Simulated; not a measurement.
# TiO2: stress in a strained cell

TiO2 is deformed so: equal xx and yy strain of -3 %. What stress and forces result, by LAPW, PAW and all-electron datasets made for the crystal?

Computed with an electronic-structure code (DFT LDA, scalar-relativistic, unless a step's input says otherwise).

## 1. The system as given

Symmetry: P4_2/mnm, No. 136, tetragonal system. The conventional cell has a = 4.594 Å, b = 4.594 Å, c = 2.959 Å, α = 90.00°, β = 90.00°, γ = 90.00°. Around Ti (site symmetry mmm) lie 6 O at 1.94 to 1.99 Å. Around O (site symmetry m2m) lie 3 Ti at 1.94 to 1.99 Å.

Structure file:

```cif
data_structure
_symmetry_space_group_name_H-M 'P 1'
_symmetry_Int_Tables_number 1
_cell_length_a 4.5940
_cell_length_b 4.5940
_cell_length_c 2.9590
_cell_angle_alpha 90.000
_cell_angle_beta 90.000
_cell_angle_gamma 90.000
_cell_volume 62.45
loop_
_atom_site_label
_atom_site_type_symbol
_atom_site_fract_x
_atom_site_fract_y
_atom_site_fract_z
_atom_site_occupancy
Ti1 Ti 0.00000 0.00000 0.00000 1
Ti2 Ti 0.50000 0.50000 0.50000 1
O1 O 0.30600 0.30600 0.00000 1
O2 O 0.19400 0.80600 0.50000 1
O3 O 0.69400 0.69400 0.00000 1
O4 O 0.80600 0.19400 0.50000 1
```

Atoms are numbered in the order of the input: Ti1, Ti2, O3, O4, O5, O6.

## 2. The deformed structure

Space group P4_2/mnm before, P4_2/mnm after.

## 3. All-electron LAPW

The input, input.yaml:

```yaml
crystal:
  lattice:
    - [4.45618, 0.0, 0.0]
    - [0.0, 4.45618, 0.0]
    - [0.0, 0.0, 2.959]
  atoms:
    - { symbol: Ti, position: [0.0, 0.0, 0.0] }
    - { symbol: Ti, position: [0.5, 0.5, 0.5] }
    - { symbol: O, position: [0.306, 0.306, 0.0] }
    - { symbol: O, position: [0.194, 0.806, 0.5] }
    - { symbol: O, position: [0.694, 0.694, 0.0] }
    - { symbol: O, position: [0.806, 0.194, 0.5] }
kpoints:
  mp_grid: { grid: [7, 7, 10] }
  band_path:
    path:
      - [0.0, 0.0, 0.0]
      - [0.0, 0.5, 0.0]
      - [0.5, 0.5, 0.0]
      - [0.0, 0.0, 0.0]
      - [0.0, 0.0, 0.5]
      - [0.0, 0.5, 0.5]
      - [0.5, 0.5, 0.5]
      - [0.0, 0.0, 0.5]
      - [0.0, 0.5, 0.0]
    npoints: 5
scf:
  occupations: { method: fermi_dirac, width: 0.05 }
hamiltonian:
  xc: lda
  pseudopotentials: { kind: all_electron, lapw: { basis_error: 0.0005 } }
output:
  forces: true
  stress: true
  eigenvalues: true
```

On the command line:

```bash
> dft run input.yaml --threads 2 --pin off --max-ram 8192MiB --backend cpu --events-out ev --progress --plain --runs-dir out
```

Log:

```text
LAPW: plane waves up to 10.944 Å⁻¹, error target 5.0e-4 eV per atom; small_component_spin mean_spin; O in spheres of 0.893 Å, 8 of its electrons in bands, Dirac shells []; Ti in spheres of 1.026 Å, 20 of its electrons in bands, Dirac shells []
Engine: dft
Pseudopotentials: kind: all_electron
Pseudopotential: Ti, LAPW, valence charge 20, Koelling and Harmon's equation, gaussian nucleus
Pseudopotential: O, LAPW, valence charge 8, Koelling and Harmon's equation, gaussian nucleus
Functional definition: SPW92
  exchange = slater_x
  correlation = pw_c
Crystal: 6 atoms, lattice volume = 58.758 Å³
Basis set: ecut = 456.36234354911767 eV, 1259 PW (Γ), exchange–correlation at level 2
Bands: 44, of which v1, the nominal top of the filled ones, is band 36 counted from 1 (35 counted from 0)
Symmetry: 16 space group operations
Space group: P42/mnm (ITA 136), of the structure as read, at distance tolerance 3.9e-5 Å
k-points: 60 of 490
Non-local potential: Ti, projectors of the file, none
Non-local potential: O, projectors of the file, none
Initial density: superposition of atomic densities (chi_scale 0.1, normalization cell, long waves kept (reshape's long-wave potential 0.00 eV rms))
Initial wavefunctions: plane waves of lowest kinetic energy (no species holds an atomic orbital)
Functional: x = slater, c = lda
iter 1 solved again at ethr=2.57e-2 eV; its pass at ethr=1.00e-1 eV (dr2=1.85e1 eV) is discarded
SCF iter   1: F=—  HF=-54531.147440 eV  |F-HF|=—  |Δ(HF+E_count)|=         —  Δρ=1.76e-1  dr2=1.85e1  ethr=2.57e-2  ⟨swp⟩=2.0  Hψ=17241  notcnv=0
preconditioner: auto → Resta (q_TF=auto, 2.822 Å⁻¹)  ε∞=3.6  [insulator: Δε(μ)=6.187 eV  Ē_g=19.796 eV  σ=0.050 eV  W_gap=1.00  n_scr=22 (ndim 8)  ℏωp=32.1 eV  f_vac=0.000  D(μ)=0.00/eV (n_scr^D=0)  ε∞_Penn≈3.6]
SCF iter   2: F=—  HF=-54525.092434 eV  |F-HF|=—  |Δ(HF+E_count)|=    6.06e0  Δρ=1.05e-1  dr2=7.15e0  ethr=2.57e-2  ⟨swp⟩=3.0  Hψ=8412  notcnv=0
preconditioner: auto → Kerker (q_TF=auto, 2.822 Å⁻¹)  [metal: Δε(μ)=0.023 eV  Ē_g=9.024 eV  σ=0.050 eV  W_gap=0.12  n_scr=22 (ndim 8)  ℏωp=27.4 eV  f_vac=0.000  D(μ)=0.66/eV (n_scr^D=4)]
SCF iter   3: F=—  HF=-54522.454425 eV  |F-HF|=—  |Δ(HF+E_count)|=    2.64e0  Δρ=6.11e-2  dr2=2.30e0  ethr=9.92e-3  ⟨swp⟩=3.0  Hψ=8355  notcnv=0
iter 4 solved again at ethr=2.15e-4 eV; its pass at ethr=3.20e-3 eV (dr2=1.55e-1 eV) is discarded
SCF iter   4: F=—  HF=-54521.850722 eV  |F-HF|=—  |Δ(HF+E_count)|=         —  Δρ=1.61e-2  dr2=1.55e-1  ethr=2.15e-4  ⟨swp⟩=2.0  Hψ=13840  notcnv=0
the basis was enlarged: its passes take 417.8 KiB over the memory plan, 2 of 2 planned eigensolver slots
SCF iter   5: F=—  HF=-54521.905825 eV  |F-HF|=—  |Δ(HF+E_count)|=   5.51e-2  Δρ=1.67e-2  dr2=1.95e-1  ethr=2.15e-4  ⟨swp⟩=2.0  Hψ=8580  notcnv=0  recentre
SCF iter   6: F=—  HF=-54521.822951 eV  |F-HF|=—  |Δ(HF+E_count)|=   8.29e-2  Δρ=2.73e-3  dr2=7.45e-3  ethr=2.15e-4  ⟨swp⟩=2.0  Hψ=8134  notcnv=0
SCF iter   7: F=—  HF=-54521.821030 eV  |F-HF|=—  |Δ(HF+E_count)|=   1.92e-3  Δρ=1.83e-3  dr2=2.95e-3  ethr=1.04e-5  ⟨swp⟩=2.0  Hψ=8100  notcnv=0
SCF iter   8: F=—  HF=-54521.820293 eV  |F-HF|=—  |Δ(HF+E_count)|=   7.37e-4  Δρ=8.05e-4  dr2=5.22e-4  ethr=4.10e-6  ⟨swp⟩=2.0  Hψ=8100  notcnv=0
SCF iter   9: F=—  HF=-54521.820140 eV  |F-HF|=—  |Δ(HF+E_count)|=   1.53e-4  Δρ=3.59e-4  dr2=9.72e-5  ethr=7.25e-7  ⟨swp⟩=2.0  Hψ=8100  notcnv=0
SCF iter  10: F=—  HF=-54521.820107 eV  |F-HF|=—  |Δ(HF+E_count)|=   3.38e-5  Δρ=4.55e-5  dr2=1.50e-6  ethr=1.35e-7  ⟨swp⟩=2.0  Hψ=8100  notcnv=0
SCF iter  11: F=-54521.820106 eV  HF=-54521.820106 eV  |F-HF|=4.17e-8  |Δ(HF+E_count)|=   5.44e-7  Δρ=6.17e-6  dr2=2.30e-8  ethr=2.09e-9  ⟨swp⟩=2.0  Hψ=8100  notcnv=0
SCF 1 converged in 11 iterations: F = -54521.820106 eV  dr2 = 2.30e-8
NSCF: frozen V_eff on 41 k-points
SCF converged after 11 iterations
Free energy (F): -54521.820106 eV
Harris-Foulkes:  -54521.820106 eV  (|F-HF|=4.17e-8)
Internal energy: -54521.820106 eV  (E = F + TS)
E sigma→0 (E₀):  -54521.820106 eV
Fermi energy:    10.976034 eV
--- Per-component energies (eV) ---
  E_band       = -11481.356137
  E_kinetic    = 54923.215789
  E_xc         = -3077.666068
  E_electrostatic = -106367.369827  (all electrons and nuclei)
  E_smearing   = -0.000000  (= −TS)
  E_closure    = 0.000000  (closes the sum)
  E_atoms      = -54464.972173  (free atoms, spherical and without spin; not in F)
  Σ components = -54521.820106   (vs F -54521.820106, Δ=0.00e0)
  Basis errors (estimates in eV, not in F): energy 2.0e-4 per atom: plane waves 1.8e-4 (1.1e-4 summed), levels above the bands 8.4e-49, relativity 1.1e-8, radial functions 1.8e-5, core shells 6.3e-13; eigenvalues (radial functions only) 1.4e-6; not estimated: angular momenta, meshes, grids; target (lapw.basis_error) 5.0e-4; muffin-tin radii O 0.893 Å, Ti 1.026 Å
--- Forces (eV/Å), atoms counted from 1 ---
  atom   1  Ti     0.00000000    -0.00000000     0.00000000
  atom   2  Ti     0.00000000     0.00000000     0.00000000
  atom   3  O     -0.25572290    -0.25572290     0.00000000
  atom   4  O      0.25572290    -0.25572290     0.00000000
  atom   5  O      0.25572290     0.25572290     0.00000000
  atom   6  O     -0.25572290     0.25572290     0.00000000
  max |Σ_I F_I| component: 5.55e-17 eV/Å
--- Stress (GPa, compression-positive) ---
        9.306160       0.000000       0.000000
        0.000000       9.306160       0.000000
        0.000000       0.000000       1.544464
  P = ⅓ Tr σ = 6.7189 GPa (67.189 kbar)
--- Band table (eV; the first three rows and the last of 60) ---
  k-point 0: bands = ["-519.5887", "-519.5887", "-490.4220", "-490.4220", "-490.4220", "-490.4220", "-427.9929", "-427.9929", "-427.9920", "-427.9920", "-427.9809", "-427.9809", "-46.0633", "-46.0365", "-22.7775", "-22.7775", "-22.5576", "-22.5576", "-22.5388", "-22.4869", "-8.2376", "-6.9219", "-5.9237", "-5.9237", "3.8923", "4.2605", "4.5827", "5.8288", "5.8288", "7.4134", "7.4134", "7.7883", "9.2552", "9.6173", "9.6173", "10.0470", "11.9850", "12.3959", "12.4705", "12.5636", "12.5636", "14.9358", "14.9522", "17.1908"]
  k-point 1: bands = ["-519.5887", "-519.5887", "-490.4220", "-490.4220", "-490.4220", "-490.4220", "-427.9929", "-427.9929", "-427.9920", "-427.9920", "-427.9809", "-427.9809", "-46.0583", "-46.0328", "-22.7643", "-22.7643", "-22.5884", "-22.5560", "-22.5560", "-22.5400", "-8.1179", "-6.8508", "-5.9872", "-5.9872", "4.0431", "4.3771", "4.7018", "5.7497", "5.7497", "7.4847", "7.6052", "7.6052", "8.8195", "9.3943", "9.3943", "9.9701", "12.2567", "12.4104", "12.4854", "12.7310", "12.7310", "14.8481", "15.1021", "17.0083"]
  k-point 2: bands = ["-519.5887", "-519.5887", "-490.4220", "-490.4220", "-490.4220", "-490.4220", "-427.9929", "-427.9929", "-427.9920", "-427.9920", "-427.9809", "-427.9809", "-46.0450", "-46.0232", "-22.7287", "-22.7287", "-22.7161", "-22.6769", "-22.5528", "-22.5528", "-7.7914", "-6.6759", "-6.1520", "-6.1520", "4.4563", "4.6865", "5.0539", "5.6586", "5.6586", "6.8023", "7.9231", "7.9851", "7.9851", "8.8595", "8.8595", "9.6686", "12.3399", "12.6394", "12.7435", "13.1217", "13.1217", "14.5941", "15.4557", "16.6765"]
  k-point 59: bands = ["-519.5887", "-519.5887", "-490.4220", "-490.4220", "-490.4220", "-490.4220", "-427.9929", "-427.9929", "-427.9920", "-427.9920", "-427.9809", "-427.9809", "-46.0039", "-46.0039", "-23.0309", "-23.0279", "-22.6121", "-22.6082", "-22.5730", "-22.5725", "-6.7884", "-6.6919", "-6.4152", "-6.3150", "4.6984", "4.8584", "5.2406", "5.3422", "6.2313", "6.3691", "7.3961", "7.4072", "8.5269", "8.5948", "9.2958", "9.3472", "12.5011", "12.7519", "13.2085", "13.2110", "13.4452", "13.7041", "15.9761", "16.3794"]
```

It took 65 s on 2 threads of Arm Neoverse V1, shared host; peak memory 0.81 GiB.

This run gives: pressure 6.72 GPa; gap 1.92 eV; largest force 0.362 eV/Å.

## 4. PAW with frozen cores

The input, input.yaml:

```yaml
crystal:
  lattice:
    - [4.45618, 0.0, 0.0]
    - [0.0, 4.45618, 0.0]
    - [0.0, 0.0, 2.959]
  atoms:
    - { symbol: Ti, position: [0.0, 0.0, 0.0] }
    - { symbol: Ti, position: [0.5, 0.5, 0.5] }
    - { symbol: O, position: [0.306, 0.306, 0.0] }
    - { symbol: O, position: [0.194, 0.806, 0.5] }
    - { symbol: O, position: [0.694, 0.694, 0.0] }
    - { symbol: O, position: [0.806, 0.194, 0.5] }
kpoints:
  mp_grid: { grid: [7, 7, 10] }
scf:
  occupations: { method: fermi_dirac, width: 0.05 }
hamiltonian:
  xc: lda
  pseudopotentials: { kind: paw }
output:
  forces: true
  stress: true
  eigenvalues: true
  efg: { contact_densities: true }
  write_density: true
  write_potential: true
  elf: true
  volumetric_format: npy
```

On the command line:

```bash
> dft run input.yaml --threads 2 --pin off --max-ram 8192MiB --backend cpu --events-out ev --progress --plain --runs-dir out
```

Log:

```text
[... 1 set-up line as earlier in the session ...]
Pseudopotentials: kind: paw
Pseudopotential: Ti, paw, valence charge 12, recommended cutoff 420 eV (normal)
Pseudopotential: O, paw, valence charge 6, recommended cutoff 420 eV (normal)
[... 3 set-up lines as earlier in the session ...]
Crystal: 6 atoms, lattice volume = 58.758 Å³
Basis set: ecut = 420 eV, 1161 PW (Γ)
Bands: 30, of which v1, the nominal top of the filled ones, is band 24 counted from 1 (23 counted from 0)
[... 2 set-up lines as earlier in the session ...]
k-points: 60 of 490
Non-local potential: Ti, projectors of the file, l = 0: 3, l = 1: 2, l = 2: 3, l = 3: 1
Non-local potential: O, projectors of the file, l = 0: 2, l = 1: 2, l = 2: 1
PAW form: soft (Blöchl's): semilocal exchange-correlation on the pseudo side does not see the compensation charge
PAW frozen core: Ti, regenerated for the run's functional, and the local potential with it (the file was generated under x = pbe(κ = 0.804, μ = 0.2195149727645171), c = pbe(β = 0.06672455060314922))
PAW frozen core: O, regenerated for the run's functional, and the local potential with it (the file was generated under x = pbe(κ = 0.804, μ = 0.2195149727645171), c = pbe(β = 0.06672455060314922))
PAW one-centre angular grid: Ti, 590 points (default); XC on 64 Gauss nodes
PAW one-centre angular grid: O, 110 points (default); XC on 64 Gauss nodes
Initial density: superposition of atomic densities (neutral atoms: chi_scale 0, normalization atom), corrected by the library's trained network
Initial wavefunctions: pseudopotential atomic-orbital guess
[... 1 set-up line as earlier in the session ...]
SCF iter   1: F=—  HF=-7130.377570 eV  |F-HF|=—  |Δ(HF+E_count)|=         —  Δρ=2.19e-2  dr2=2.57e-1  ethr=1.77e-3  ⟨swp⟩=5.2  Hψ=7221  notcnv=0
preconditioner: auto → Resta (q_TF=auto, 2.638 Å⁻¹)  ε∞=9.3  [insulator: Δε(μ)=1.702 eV  Ē_g=9.527 eV  σ=0.050 eV  W_gap=1.00  n_scr=18 (ndim 8)  ℏωp=27.4 eV  f_vac=0.001  D(μ)=0.00/eV (n_scr^D=0)  ε∞_Penn≈9.3]
SCF iter   2: F=—  HF=-7130.328413 eV  |F-HF|=—  |Δ(HF+E_count)|=   4.92e-2  Δρ=7.23e-3  dr2=3.09e-2  ethr=5.36e-4  ⟨swp⟩=2.0  Hψ=2579  notcnv=0  defer=61
SCF iter   3: F=—  HF=-7130.322504 eV  |F-HF|=—  |Δ(HF+E_count)|=   5.91e-3  Δρ=1.79e-3  dr2=1.01e-3  ethr=6.43e-5  ⟨swp⟩=2.0  Hψ=2416  notcnv=0  defer=61
SCF iter   4: F=—  HF=-7130.322339 eV  |F-HF|=—  |Δ(HF+E_count)|=   1.65e-4  Δρ=1.52e-4  dr2=1.04e-5  ethr=2.11e-6  ⟨swp⟩=2.5  Hψ=2527  notcnv=0  defer=61
SCF iter   5: F=—  HF=-7130.322340 eV  |F-HF|=—  |Δ(HF+E_count)|=   1.31e-6  Δρ=5.62e-5  dr2=1.02e-6  ethr=2.17e-8  ⟨swp⟩=2.0  Hψ=3175  notcnv=0  defer=61
SCF iter   6: F=—  HF=-7130.322340 eV  |F-HF|=—  |Δ(HF+E_count)|=   1.58e-8  Δρ=1.31e-5  dr2=1.03e-7  ethr=2.13e-9  ⟨swp⟩=2.5  Hψ=3210  notcnv=0  defer=61
SCF iter   7: F=-7130.322340 eV  HF=-7130.322340 eV  |F-HF|=1.99e-9  |Δ(HF+E_count)|=   1.16e-9  Δρ=3.22e-6  dr2=7.47e-9  ethr=2.08e-10  ⟨swp⟩=10.5  Hψ=10093  notcnv=0
SCF 1 converged in 7 iterations: F = -7130.322340 eV  dr2 = 7.47e-9
SCF converged after 7 iterations
Free energy (F): -7130.322340 eV
Harris-Foulkes:  -7130.322340 eV  (|F-HF|=1.99e-9)
Internal energy: -7130.322340 eV  (E = F + TS)
E sigma→0 (E₀):  -7130.322340 eV
Fermi energy:    10.683359 eV
--- Per-component energies (eV) ---
  E_band       = -357.839055
  E_kinetic    = 1249.394388
  E_local      = -2973.816470  (includes V_loc(G=0)·N_el)
  E_nonlocal   = 212.328316
  E_hartree    = 1129.366092
  E_xc         = -487.374441
  E_vxc        = -621.514958  (∫ρ·V_xc dr)
  E_paw        = -2582.022595  (= ΣΔE_a)
  E_vpaw       = -482.974252  (= ΣTr[D̂ρ^β])
  E_aug_tail   = 0.010449  (compensation charges beyond the density's cutoff)
  E_ewald      = -3679.247665
  E_core_change = 1.039587  (= ΣΔE_core)
  E_smearing   = -0.000000  (= −TS)
  E_closure    = 0.000000  (closes the sum)
  Σ components = -7130.322340   (vs F -7130.322340, Δ=0.00e0)
--- Forces (eV/Å), atoms counted from 1 ---
  atom   1  Ti     0.00000000    -0.00000000     0.00000000
  atom   2  Ti     0.00000000     0.00000000     0.00000000
  atom   3  O     -0.25179558    -0.25179558     0.00000000
  atom   4  O      0.25179558    -0.25179558     0.00000000
  atom   5  O      0.25179558     0.25179558     0.00000000
  atom   6  O     -0.25179558     0.25179558     0.00000000
  max |Σ_I F_I| component: 5.55e-17 eV/Å
--- Stress (GPa, compression-positive) ---
        9.076353       0.000000       0.000000
        0.000000       9.076353       0.000000
        0.000000       0.000000       1.215643
  P = ⅓ Tr σ = 6.4561 GPa (64.561 kbar)
--- PAW observables at the nuclei: V_zz in 10²¹ V/m², potentials from the cell's mean, atoms counted from 1 ---
  atom   1  Ti V_zz =    +2.197999   η = 0.9122   by run symmetry: allowed
            electrostatic potential = -2528.205536 V   contact ρ = 56427.239910 e/Å³
  atom   2  Ti V_zz =    +2.197999   η = 0.9122   by run symmetry: allowed
            electrostatic potential = -2528.205536 V   contact ρ = 56427.239910 e/Å³
  atom   3  O  V_zz =    -1.671332   η = 0.8375   by run symmetry: allowed
            electrostatic potential = -625.310425 V   contact ρ = 2125.097765 e/Å³
  atom   4  O  V_zz =    -1.671332   η = 0.8375   by run symmetry: allowed
            electrostatic potential = -625.310425 V   contact ρ = 2125.097765 e/Å³
  atom   5  O  V_zz =    -1.671332   η = 0.8375   by run symmetry: allowed
            electrostatic potential = -625.310425 V   contact ρ = 2125.097765 e/Å³
  atom   6  O  V_zz =    -1.671332   η = 0.8375   by run symmetry: allowed
            electrostatic potential = -625.310425 V   contact ρ = 2125.097765 e/Å³
--- Band table (eV; the first three rows and the last of 60) ---
  k-point 0: bands = ["-46.3648", "-46.3381", "-23.0723", "-23.0723", "-22.8525", "-22.8525", "-22.8373", "-22.7843", "-8.5316", "-7.2117", "-6.2147", "-6.2147", "3.6028", "3.9688", "4.2941", "5.5372", "5.5372", "7.1219", "7.1219", "7.4968", "8.9627", "9.3247", "9.3247", "9.7517", "11.6956", "12.1049", "12.1775", "12.2698", "12.2698", "14.6396"]
  k-point 1: bands = ["-46.3598", "-46.3344", "-23.0592", "-23.0592", "-22.8869", "-22.8509", "-22.8509", "-22.8375", "-8.4118", "-7.1407", "-6.2782", "-6.2782", "3.7535", "4.0856", "4.4133", "5.4582", "5.4582", "7.1936", "7.3138", "7.3138", "8.5279", "9.1020", "9.1020", "9.6753", "11.9664", "12.1176", "12.1938", "12.4372", "12.4372", "14.5520"]
  k-point 2: bands = ["-46.3465", "-46.3248", "-23.0235", "-23.0235", "-23.0145", "-22.9744", "-22.8476", "-22.8476", "-8.0850", "-6.9660", "-6.4427", "-6.4427", "4.1663", "4.3947", "4.7657", "5.3674", "5.3674", "6.5115", "7.6319", "7.6931", "7.6931", "8.5673", "8.5673", "9.3749", "12.0475", "12.3463", "12.4513", "12.8277", "12.8277", "14.2984"]
  k-point 59: bands = ["-46.3053", "-46.3053", "-23.3286", "-23.3256", "-22.9072", "-22.9033", "-22.8675", "-22.8670", "-7.0787", "-6.9822", "-6.7069", "-6.6066", "4.4090", "4.5693", "4.9492", "5.0509", "5.9390", "6.0768", "7.1028", "7.1142", "8.2356", "8.3037", "9.0026", "9.0540", "12.2095", "12.4599", "12.9096", "12.9120", "13.1506", "13.4090"]
```

Run time: 4.4 s. Hardware: 2 threads of Arm Neoverse V1, shared host; peak memory 0.41 GiB.

Read from it: pressure 6.46 GPa; gap on the k mesh 1.94 eV; largest force 0.356 eV/Å; Vzz Ti1 2.20 (η = 0.91), O3 -1.67 (η = 0.84) (10²¹ V/m²).

Density in a lattice plane of the grid's cell (edges 4.46 and 4.46 Å, at 0.000 of the third edge), which holds Ti and O.

Ten even steps from '0' (0.05 e/Å³) to '9' (10.01 e/Å³):
```
986310000000000000001368
653100000000000000000235
221000000000000011100012
000000000000001233211000
000000000000012456531000
000000000000013577631000
000000000000012466531000
000000000000001234310000
000000000000000111100000
000000000000000000000000
000000111100000000000000
000001343210000000000000
000013566421000000000000
000013677531000000000000
000013565421000000000000
000011233210000000000000
221000111000000000000012
653200000000000000000135
986310000000000000001368
997410000000000000001479
```
Columns run along the first of these edges and rows up along the second, over one cell in 24 and 20 even steps from the bottom left corner. Atoms in the plane (fractional): Ti at (0.00, 0.00), O at (0.31, 0.31), O at (0.69, 0.69).

ELF in the same plane.

Ten even steps from '0' (0.00) to '9' (0.82):
```
136741000000012332114763
677520000000246777523577
664210000001478999863346
221000000013689999997422
000000000014799876899731
000000000025899743699962
000000000014799855799963
000000111112589998999852
000013444321357999998631
001356787642124678765310
013689999975312344431000
025899989998521111100000
036999755899741000000000
026999634799852000000000
013799867899741000000000
222479999998631000000012
664336899987410000001246
677532577764200000002577
136741123321000000014763
005751000000000000015750
```
Columns run along the first of these edges and rows up along the second, over one cell in 24 and 20 even steps from the bottom left corner. Atoms in the plane (fractional): Ti at (0.00, 0.00), O at (0.31, 0.31), O at (0.69, 0.69).

Both are smooth fields of the valence electrons: close to the nuclei they are not physical.

The highest ELF values outside the cores: 0.83 in the shell around O, 0.6 Å from O.

[end of part 1 of 2]
